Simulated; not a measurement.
# C2H7FOSi: a spread of methods and bases, part 2 of 2

Gaussian basis; the settings change from run to run. The steps go on from the part before.

## (9) SVWN5/6-31G

This run has multiplicity 3, atoms shaken by 0.08 Å, density fitting with cc-pVTZ-jkfit.

File in.yaml:

```yaml
crystal:
  periodic: [false, false, false]
  atoms:
    - {symbol: C, position_ang: [-1.246716, 0.524473, 1.149926]}
    - {symbol: Si, position_ang: [0.349183, -0.259773, 1.004276]}
    - {symbol: O, position_ang: [1.232071, 0.236831, -0.588348]}
    - {symbol: C, position_ang: [0.905599, -0.154091, -1.654589]}
    - {symbol: F, position_ang: [-0.445338, 0.300389, -1.940191]}
    - {symbol: H, position_ang: [-1.340640, 1.643718, 1.252725]}
    - {symbol: H, position_ang: [-1.734314, 0.050622, 1.868130]}
    - {symbol: H, position_ang: [-1.987748, 0.216049, 0.366716]}
    - {symbol: H, position_ang: [0.283663, -1.779185, 0.748056]}
    - {symbol: H, position_ang: [1.173460, -0.095647, 1.988017]}
    - {symbol: H, position_ang: [0.946800, -1.213644, -1.863162]}
    - {symbol: H, position_ang: [1.546607, 0.376937, -2.546121]}
basis:
  gaussian: {orbitals: 6-31G, fitting: {mean_field: cc-pVTZ-jkfit}}
magnetization: {spin_polarized: true, initial_magnetization: 2}
hamiltonian: {xc: {name: SVWN5}}
output: {forces: true}
```

Launch:

```bash
$ dft run in.yaml --threads 4 --pin off --events-out ev --progress --plain --max-ram 10444MiB
```

The log of the run (excerpt; [...] marks lines left out):

```text
Functional definition: SVWN5
  name "SVWN5"
  cite "Dirac, Proc. Camb. Phil. Soc. 26, 376 (1930) doi:10.1017/S0305004100016108"
  cite "Slater, Phys. Rev. 81, 385 (1951) doi:10.1103/PhysRev.81.385"
  cite "Vosko, Wilk & Nusair, Can. J. Phys. 58, 1200 (1980) doi:10.1139/p80-159"
[...]
647 factors; integrals over basis functions are off by at most 4.8e-3 eV
[...]
mean field -14734.66857006 eV, -541.4890824326 hartree, gradient 6.4e-6 eV, S^2 2.001910; 6 other end points of the search recorded, 0 dependent functions left out
[...]
reference -14734.66860062 eV, -541.4890835558 hartree; 26, 24 occupied and 37, 39 virtual orbitals, 647 factors
Total energy: -14734.66860062 eV, -541.4890835558 hartree
Atom 0 at    -1.246716     0.524473     1.149926 Å, force    -1.129516     2.666905    -3.760823 eV/Å
Atom 1 at     0.349183    -0.259773     1.004276 Å, force    -2.876211    -1.729130    -0.204243 eV/Å
Atom 2 at     1.232071     0.236831    -0.588348 Å, force     4.554704     1.933496     5.945683 eV/Å
Atom 3 at     0.905599    -0.154091    -1.654589 Å, force    -1.560141     0.887540    -9.063330 eV/Å
Atom 4 at    -0.445338     0.300389    -1.940191 Å, force    -0.820779    -0.429159    -0.912874 eV/Å
Atom 5 at    -1.340640     1.643718     1.252725 Å, force     0.403114    -0.789487     0.004584 eV/Å
Atom 6 at    -1.734314     0.050622     1.868130 Å, force    -2.344008    -1.725486     4.708821 eV/Å
Atom 7 at    -1.987748     0.216049     0.366716 Å, force     0.729314     0.482654    -0.743134 eV/Å
Atom 8 at     0.283663    -1.779185     0.748056 Å, force     0.084869     0.143281    -0.512794 eV/Å
Atom 9 at     1.173460    -0.095647     1.988017 Å, force     3.648903     0.764662     4.419431 eV/Å
Atom 10 at     0.946800    -1.213644    -1.863162 Å, force     0.169113    -1.387805    -0.367754 eV/Å
Atom 11 at     1.546607     0.376937    -2.546121 Å, force    -0.859362    -0.817469     0.486431 eV/Å
Dipole moment:     0.165319    -0.148085    -0.653664 e Å
```

Wall time 1.4 s (4 threads of Intel Xeon Platinum 8175M at 2.50GHz, shared host).

Largest force 9.239 eV/Å, dipole 3.32 D, ⟨S²⟩ 2.002.

## (10) r2SCAN/cc-pVDZ

This run has a grid of angular degree 47, D3(BJ) dispersion.

File in.yaml:

```yaml
crystal:
  periodic: [false, false, false]
  atoms:
    - {symbol: C, position_ang: [-1.281233, 0.479385, 1.179615]}
    - {symbol: Si, position_ang: [0.368913, -0.320208, 0.895422]}
    - {symbol: O, position_ang: [1.152659, 0.312876, -0.430723]}
    - {symbol: C, position_ang: [0.926680, -0.091914, -1.715425]}
    - {symbol: F, position_ang: [-0.354068, 0.244864, -2.114275]}
    - {symbol: H, position_ang: [-1.170994, 1.557847, 1.313761]}
    - {symbol: H, position_ang: [-1.752246, 0.070002, 2.077620]}
    - {symbol: H, position_ang: [-1.944593, 0.305482, 0.330015]}
    - {symbol: H, position_ang: [0.213552, -1.786354, 0.670783]}
    - {symbol: H, position_ang: [1.289200, -0.075084, 2.032115]}
    - {symbol: H, position_ang: [1.008317, -1.180824, -1.825780]}
    - {symbol: H, position_ang: [1.620814, 0.428831, -2.379229]}
basis:
  gaussian: {orbitals: cc-pVDZ, final_grid: {core_spheres: 20, valence_spheres: 16, degree: 47}}
hamiltonian: {xc: {name: r2SCAN}, dispersion: d3bj}
output: {forces: true}
```

Launched as before.

The log of the run (excerpt; [...] marks lines left out):

```text
Warning: the engine holds no damping parameters fitted to this dispersion correction and functional, so the run takes those fitted to r2scan beside the three-body term, which d3bj leaves out (hamiltonian.dispersion, under Limitations)
Functional definition: r2SCAN
  name "r2SCAN"
  cite "Furness, Kaplan, Ning, Perdew & Sun, J. Phys. Chem. Lett. 11, 8208 (2020) doi:10.1021/acs.jpclett.0c02405"
  cite "Furness, Kaplan, Ning, Perdew & Sun, J. Phys. Chem. Lett. 11, 9248 (2020) doi:10.1021/acs.jpclett.0c03077"
  parent r2scan
[...]
1275 factors; their error is unknown
[...]
mean field -14826.52513579 eV, -544.8647489607 hartree, gradient 6.2e-5 eV, S^2 0.000000; 0 other end points of the search recorded, 0 dependent functions left out
[...]
reference -14826.52514627 eV, -544.8647493459 hartree; 25, 25 occupied and 84, 84 virtual orbitals, 1275 factors
Total energy: -14826.58802100 eV, -544.8670599495 hartree
Atom 0 at    -1.281233     0.479385     1.179615 Å, force     0.021898    -0.028083     0.007869 eV/Å
Atom 1 at     0.368913    -0.320208     0.895422 Å, force    -0.445033    -0.429529     0.753695 eV/Å
Atom 2 at     1.152659     0.312876    -0.430723 Å, force     0.743493     0.650641    -0.501715 eV/Å
Atom 3 at     0.926680    -0.091914    -1.715425 Å, force     0.008503    -0.069117    -0.142751 eV/Å
Atom 4 at    -0.354068     0.244864    -2.114275 Å, force    -0.463045     0.106475    -0.066088 eV/Å
Atom 5 at    -1.170994     1.557847     1.313761 Å, force     0.029663     0.308969     0.036830 eV/Å
Atom 6 at    -1.752246     0.070002     2.077620 Å, force    -0.138367    -0.106377     0.252294 eV/Å
Atom 7 at    -1.944593     0.305482     0.330015 Å, force    -0.176639    -0.043461    -0.258694 eV/Å
Atom 8 at     0.213552    -1.786354     0.670783 Å, force    -0.035021    -0.225924    -0.019560 eV/Å
Atom 9 at     1.289200    -0.075084     2.032115 Å, force     0.128475     0.043317     0.160059 eV/Å
Atom 10 at     1.008317    -1.180824    -1.825780 Å, force     0.070387    -0.369600    -0.039807 eV/Å
Atom 11 at     1.620814     0.428831    -2.379229 Å, force     0.255686     0.162690    -0.182131 eV/Å
Dipole moment:     0.018922    -0.110074     0.077289 e Å
```

Run time: 2.1 s. Hardware: 4 threads of Intel Xeon Platinum 8175M at 2.50GHz, shared host.

Largest force 1.108 eV/Å, dipole 0.65 D.

## (11) All runs side by side

```tsv
level	charge	multiplicity	geometry	functions	energy (eV)	time
B2PLYP/6-31G*	1	2	shaken	93	-14797.737	20 s
r2SCAN50/def2-mTZVP	0	3	relaxed	124	-14819.358	17 s
PBE/6-31++G**	0	1	relaxed	141	-14818.949	7.5 s
CCSD/STO-3G	0	1	relaxed	36	-14603.046	0.3 s
revPBE/6-31G	0	1	relaxed	63	-14823.726	0.7 s
B3LYP/def2-TZVP	0	1	shaken	203	-14830.263	19 s
SPW92/cc-pVTZ-DK	0	1	shaken	252	-14765.052	2 s
SVWN5/6-31G	0	3	shaken	63	-14734.669	1.4 s
r2SCAN/cc-pVDZ	0	1	relaxed	109	-14826.588	2.1 s
```

## (12) Summary of results

What follows sums up all 2 parts.

```
                                         quantity                value
                                             runs                    9
                                         quickest   CCSD/STO-3G, 0.3 s
                                          slowest  B2PLYP/6-31G*, 20 s
spread of total energies, same state and geometry             223.5 eV
                  dipole, same state and geometry       0.65 to 0.84 D
```

In words: Run time spans a factor of 67, from CCSD/STO-3G to B2PLYP/6-31G*. The jobs differ in tasks and options as well as level. The totals spread over 224 eV; they can't be compared across methods or bases. At the PBE0-D4/def2-TZVP geometry and in the same state, the sound runs without point charges leave forces up to 1.12 eV/Å (PBE/6-31++G**), against 20.9 eV/Å where the atoms were moved.
